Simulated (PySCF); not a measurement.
# P²⁺ at other levels of theory

What do other methods print for P²⁺?

Computed with PySCF 2.14.0. Level: method and basis as typed in the scripts.

1 further run of the same task is left out (it didn't finish).

**1. The atom**

P²⁺: 1 atom, charge 2, spin multiplicity 2.

**2. Base script**

input.py

```python
from pyscf import gto, scf, cc

mol = gto.M(
    atom='P 0 0 0',
    basis='crenbl',
    ecp={'P': 'crenbl'},
    charge=2,
    spin=1,
    verbose=4,
)
mf = scf.UHF(mol)
mf.kernel()
mycc = cc.CCSD(mf)
mycc.kernel()
mf.dip_moment()
print('orbital energies (hartree):', [e[max(0, n-3):n+3].round(4) for e, n in zip(mf.mo_energy, mol.nelec)])
```

Started as:

```
$ OMP_NUM_THREADS=1 python input.py
```

Output:

```text
PySCF version 2.14.0

[INPUT] verbose = 4
[INPUT] num. atoms = 1
[INPUT] num. electrons = 3
[INPUT] charge = 2
[INPUT] spin (= nelec alpha-beta = 2S) = 1
[INPUT] symmetry False subgroup None
[INPUT] Mole.unit = angstrom
[INPUT] Symbol           X                Y                Z      unit          X                Y                Z       unit  Magmom
[INPUT]  1 P      0.000000000000   0.000000000000   0.000000000000 AA    0.000000000000   0.000000000000   0.000000000000 Bohr   0.0

nuclear repulsion = 0
number of shells = 8
number of NR pGTOs = 16
number of NR cGTOs = 16
basis = crenbl
ecp = {'P': 'crenbl'}

******** <class 'pyscf.scf.uhf.UHF'> ********
method = UHF
initial guess = minao
damping factor = 0
level_shift factor = 0
DIIS = <class 'pyscf.scf.diis.CDIIS'>
diis_start_cycle = 1
diis_space = 8
diis_damp = 0
SCF conv_tol = 1e-09
SCF conv_tol_grad = None
SCF max_cycles = 50
direct_scf = True
direct_scf_tol = 1e-13
number electrons alpha = 2  beta = 1
Set gradient conv threshold to 3.16228e-05
init E= 2.82313635519917

[... the frontier-level lines of each cycle are left out ...]

cycle= 1 E= -5.13978055719193  delta_E= -7.96  |g|= 0.452  |ddm|= 1.61
cycle= 2 E= -5.26200049697173  delta_E= -0.122  |g|= 0.0566  |ddm|= 0.82
cycle= 3 E= -5.26544083225854  delta_E= -0.00344  |g|= 0.00932  |ddm|= 0.16
cycle= 4 E= -5.26554958807559  delta_E= -0.000109  |g|= 0.00159  |ddm|= 0.028
cycle= 5 E= -5.26555280372924  delta_E= -3.22e-06  |g|= 5.23e-05  |ddm|= 0.00738
cycle= 6 E= -5.26555280629328  delta_E= -2.56e-09  |g|= 9.26e-06  |ddm|= 0.0002
cycle= 7 E= -5.26555280638483  delta_E= -9.16e-11  |g|= 1.04e-07  |ddm|= 3.65e-05
Extra cycle  E= -5.26555280638483  delta_E= -7.99e-15  |g|= 2.35e-08  |ddm|= 2.96e-07
converged SCF energy = -5.26555280638483  <S^2> = 0.75011197  2S+1 = 2.000112

******** <class 'pyscf.cc.uccsd.UCCSD'> ********
CC2 = 0
CCSD nocc = (np.int64(2), np.int64(1)), nmo = (16, 16)
max_cycle = 50
direct = 0
conv_tol = 1e-07
conv_tol_normt = 1e-06
diis_space = 6
diis_start_cycle = 0
diis_start_energy_diff = 1e+09
Init t2, MP2 energy = -0.0215811649434606
Init E_corr(UCCSD) = -0.021581164943461
cycle = 1  E_corr(UCCSD) = -0.0297869728716926  dE = -0.00820580793  norm(t1,t2) = 0.045678
cycle = 2  E_corr(UCCSD) = -0.0329791279570609  dE = -0.00319215509  norm(t1,t2) = 0.018611
cycle = 3  E_corr(UCCSD) = -0.0350884402879292  dE = -0.00210931233  norm(t1,t2) = 0.00755647
cycle = 4  E_corr(UCCSD) = -0.0350644906467176  dE = 2.39496412e-05  norm(t1,t2) = 0.000199776
cycle = 5  E_corr(UCCSD) = -0.0350699514987857  dE = -5.46085207e-06  norm(t1,t2) = 2.59723e-05
cycle = 6  E_corr(UCCSD) = -0.0350678629833515  dE = 2.08851543e-06  norm(t1,t2) = 6.26238e-06
cycle = 7  E_corr(UCCSD) = -0.0350685063815884  dE = -6.43398237e-07  norm(t1,t2) = 2.17697e-06
cycle = 8  E_corr(UCCSD) = -0.0350684476989862  dE = 5.86826022e-08  norm(t1,t2) = 2.43942e-07
UCCSD converged
E(UCCSD) = -5.300621254083821  E_corr = -0.03506844769898621

WARN: System has nonzero charge 2; the dipole moment is origin-dependent.
Location of origin: [0. 0. 0.]

Dipole moment(X, Y, Z, Debye):  0.00000, -0.00000,  0.00000
orbital energies (hartree): [array([-1.4729, -1.0842, -0.6904, -0.6904, -0.1703]), array([-1.3601, -0.6633, -0.6633, -0.6097])]
```

It took 0.57 s on 1 thread of Intel Xeon Platinum 8488C, shared host; peak memory 0.11 GiB.

In short: E(SCF) = -5.265553 Eh, 7 cycles, E(CCSD) − E(SCF) = -0.03507 Eh, ⟨S²⟩ = 0.750.

**3. M06 (UKS)**

Edit 1 changes functional: none (Hartree–Fock) → m06; SCF type: UHF → UKS; step after the SCF: ccsd → analyze.

input.py, as its differences from that of step 2:

```diff
@@ -1,2 +1,2 @@
-from pyscf import gto, scf, cc
+from pyscf import gto, dft
 
@@ -10,6 +10,5 @@
 )
-mf = scf.UHF(mol)
+mf = dft.UKS(mol, xc='m06')
 mf.kernel()
-mycc = cc.CCSD(mf)
-mycc.kernel()
+mf.mulliken_pop()
 mf.dip_moment()
```

Started as:

```
$ OMP_NUM_THREADS=1 python input.py
```

Output:

```text
[... 19 set-up lines left out, the same as in an earlier log ...]
******** <class 'pyscf.dft.uks.UKS'> ********
method = UKS
[... 13 set-up lines left out, the same as in an earlier log ...]
XC library pyscf.dft.libxc version 7.0.0
    S. Lehtola, C. Steigemann, M. J.T. Oliveira, and M. A.L. Marques.,  SoftwareX 7, 1–5 (2018)
XC functionals = m06
    Y. Zhao and D. G. Truhlar.,  Theor. Chem. Acc. 120, 215 (2008)
    Y. Zhao and D. G. Truhlar.,  Theor. Chem. Acc. 120, 215 (2008)
radial grids:
    Treutler-Ahlrichs [JCP 102, 346 (1995); DOI:10.1063/1.469408] (M4) radial grids
[... 1 set-up line left out, the same as in an earlier log ...]
becke partition: Becke, JCP 88, 2547 (1988); DOI:10.1063/1.454033
pruning grids: <function nwchem_prune>
grids dens level: 3
symmetrized grids: False
atomic radii adjust function: <function treutler_atomic_radii_adjust>
small_rho_cutoff = 0
[... 1 set-up line left out, the same as in an earlier log ...]
tot grids = 19184
init E= 2.40760707967372

[... the frontier-level lines of each cycle are left out ...]

cycle= 1 E= -5.24411685070985  delta_E= -7.65  |g|= 0.32  |ddm|=  1.6
cycle= 2 E= -5.34376969413108  delta_E= -0.0997  |g|= 0.188  |ddm|= 0.979
cycle= 3 E= -5.34590190759141  delta_E= -0.00213  |g|= 0.131  |ddm|= 0.0282
cycle= 4 E= -5.3478126561829  delta_E= -0.00191  |g|= 0.0365  |ddm|= 0.089
cycle= 5 E= -5.34794252384276  delta_E= -0.00013  |g|= 0.00979  |ddm|= 0.0143
cycle= 6 E= -5.34795320739261  delta_E= -1.07e-05  |g|= 0.00192  |ddm|= 0.00512
cycle= 7 E= -5.34795367593199  delta_E= -4.69e-07  |g|= 3.94e-05  |ddm|= 0.00201
cycle= 8 E= -5.34795368178193  delta_E= -5.85e-09  |g|= 4.34e-05  |ddm|= 0.000174
cycle= 9 E= -5.34795368746856  delta_E= -5.69e-09  |g|= 2.7e-05  |ddm|= 0.000118
cycle= 10 E= -5.34795366978342  delta_E= 1.77e-08  |g|= 3.31e-05  |ddm|= 0.000372
cycle= 11 E= -5.34795284131297  delta_E= 8.28e-07  |g|= 0.000221  |ddm|= 0.0271
cycle= 12 E= -5.34795283835875  delta_E= 2.95e-09  |g|= 3.97e-05  |ddm|= 0.0013
cycle= 13 E= -5.34795281131885  delta_E= 2.7e-08  |g|= 3.95e-05  |ddm|= 0.00815
cycle= 14 E= -5.34795280567307  delta_E= 5.65e-09  |g|= 7.73e-05  |ddm|= 0.000177
cycle= 15 E= -5.34795281121025  delta_E= -5.54e-09  |g|= 7.7e-06  |ddm|= 0.00214
cycle= 16 E= -5.34795280793208  delta_E= 3.28e-09  |g|= 5.05e-05  |ddm|= 0.000457
cycle= 17 E= -5.34795281062076  delta_E= -2.69e-09  |g|= 2.69e-05  |ddm|= 0.000461
cycle= 18 E= -5.34795281161182  delta_E= -9.91e-10  |g|= 1.89e-05  |ddm|= 0.000206
Extra cycle  E= -5.34795281211312  delta_E= -5.01e-10  |g|= 3.66e-06  |ddm|= 4.99e-05
converged SCF energy = -5.34795281211312  <S^2> = 0.75000952  2S+1 = 2.0000095
 ** Mulliken pop       alpha | beta **
pop of  0 P 3s        0.00000 | -0.00001
pop of  0 P 4s       -0.13506 | -0.13521
pop of  0 P 5s        0.91592 | 0.92022
pop of  0 P 6s        0.21914 | 0.21499
pop of  0 P 3px      -0.00006 | -0.00000
pop of  0 P 3py      -0.00073 | -0.00000
pop of  0 P 3pz      -0.00001 | -0.00000
pop of  0 P 4px      -0.00055 | 0.00000
pop of  0 P 4py      -0.00655 | -0.00000
pop of  0 P 4pz      -0.00008 | 0.00000
pop of  0 P 5px       0.05458 | 0.00000
pop of  0 P 5py       0.64792 | 0.00000
pop of  0 P 5pz       0.00757 | 0.00000
pop of  0 P 6px       0.02290 | 0.00000
pop of  0 P 6py       0.27184 | -0.00000
pop of  0 P 6pz       0.00318 | 0.00000
In total             2.00000 | 1.00000
 ** Mulliken atomic charges   ( Nelec_alpha | Nelec_beta ) **
charge of  0P =      2.00000  (     2.00000      1.00000 )

WARN: System has nonzero charge 2; the dipole moment is origin-dependent.
Location of origin: [0. 0. 0.]

Dipole moment(X, Y, Z, Debye): -0.00000,  0.00000,  0.00000
orbital energies (hartree): [array([-1.3103, -0.9364, -0.7673, -0.7673, -0.2803]), array([-1.2899, -0.4426, -0.4426, -0.4006])]
```

It took 1.3 s on 1 thread of Intel Xeon Platinum 8488C, shared host; peak memory 0.12 GiB.

This run: E(SCF) = -5.347953 Eh, ⟨S²⟩ = 0.750.

**4. X3lyp (UKS)**

Edit 2 changes functional: none (Hartree–Fock) → x3lyp; SCF type: UHF → UKS; step after the SCF: ccsd → analyze.

input.py, as its differences from that of step 2:

```diff
@@ -1,2 +1,2 @@
-from pyscf import gto, scf, cc
+from pyscf import gto, dft
 
@@ -10,6 +10,5 @@
 )
-mf = scf.UHF(mol)
+mf = dft.UKS(mol, xc='x3lyp')
 mf.kernel()
-mycc = cc.CCSD(mf)
-mycc.kernel()
+mf.mulliken_pop()
 mf.dip_moment()
```

Started as:

```
$ OMP_NUM_THREADS=1 python input.py
```

Output:

```text
[... 36 set-up lines left out, the same as in an earlier log ...]
XC functionals = x3lyp
    X. Xu and W. A. Goddard.,  Proc. Natl. Acad. Sci. U. S. A. 101, 2673 (2004)
[... 11 set-up lines left out, the same as in an earlier log ...]
init E= 2.43407825492709

[... the frontier-level lines of each cycle are left out ...]

cycle= 1 E= -5.266370609703  delta_E= -7.7  |g|= 0.269  |ddm|= 1.52
cycle= 2 E= -5.33512791539966  delta_E= -0.0688  |g|= 0.0252  |ddm|= 0.866
cycle= 3 E= -5.33555456109502  delta_E= -0.000427  |g|= 0.0014  |ddm|= 0.0802
cycle= 4 E= -5.33555677344345  delta_E= -2.21e-06  |g|= 8.56e-05  |ddm|= 0.00585
cycle= 5 E= -5.3355567805422  delta_E= -7.1e-09  |g|= 1.27e-06  |ddm|= 0.00031
cycle= 6 E= -5.33555678054462  delta_E= -2.42e-12  |g|= 2.52e-07  |ddm|= 3.9e-06
Extra cycle  E= -5.33555678054577  delta_E= -1.16e-12  |g|= 2.47e-07  |ddm|= 2.3e-06
converged SCF energy = -5.33555678054577  <S^2> = 0.75011167  2S+1 = 2.0001117
 ** Mulliken pop       alpha | beta **
pop of  0 P 3s       -0.00001 | -0.00002
pop of  0 P 4s       -0.13278 | -0.13010
pop of  0 P 5s        0.90169 | 0.87961
pop of  0 P 6s        0.23111 | 0.25051
pop of  0 P 3px      -0.00037 | -0.00000
pop of  0 P 3py      -0.00024 | 0.00000
pop of  0 P 3pz      -0.00010 | 0.00000
pop of  0 P 4px      -0.00416 | -0.00000
pop of  0 P 4py      -0.00268 | -0.00000
pop of  0 P 4pz      -0.00108 | -0.00000
pop of  0 P 5px       0.36977 | 0.00000
pop of  0 P 5py       0.23886 | 0.00000
pop of  0 P 5pz       0.09572 | 0.00000
pop of  0 P 6px       0.15973 | -0.00000
pop of  0 P 6py       0.10318 | -0.00000
pop of  0 P 6pz       0.04135 | 0.00000
In total             2.00000 | 1.00000
 ** Mulliken atomic charges   ( Nelec_alpha | Nelec_beta ) **
charge of  0P =      2.00000  (     2.00000      1.00000 )

WARN: System has nonzero charge 2; the dipole moment is origin-dependent.
Location of origin: [0. 0. 0.]

Dipole moment(X, Y, Z, Debye):  0.00000, -0.00000, -0.00000
orbital energies (hartree): [array([-1.3139, -0.9486, -0.8507, -0.8507, -0.3009]), array([-1.2572, -0.8308, -0.8308, -0.785 ])]
```

Run time: 0.81 s. Hardware: 1 thread of Intel Xeon Platinum 8488C, shared host.

This run: E(SCF) = -5.335557 Eh, 6 cycles, ⟨S²⟩ = 0.750.

(Continued in part 2 of 2.)
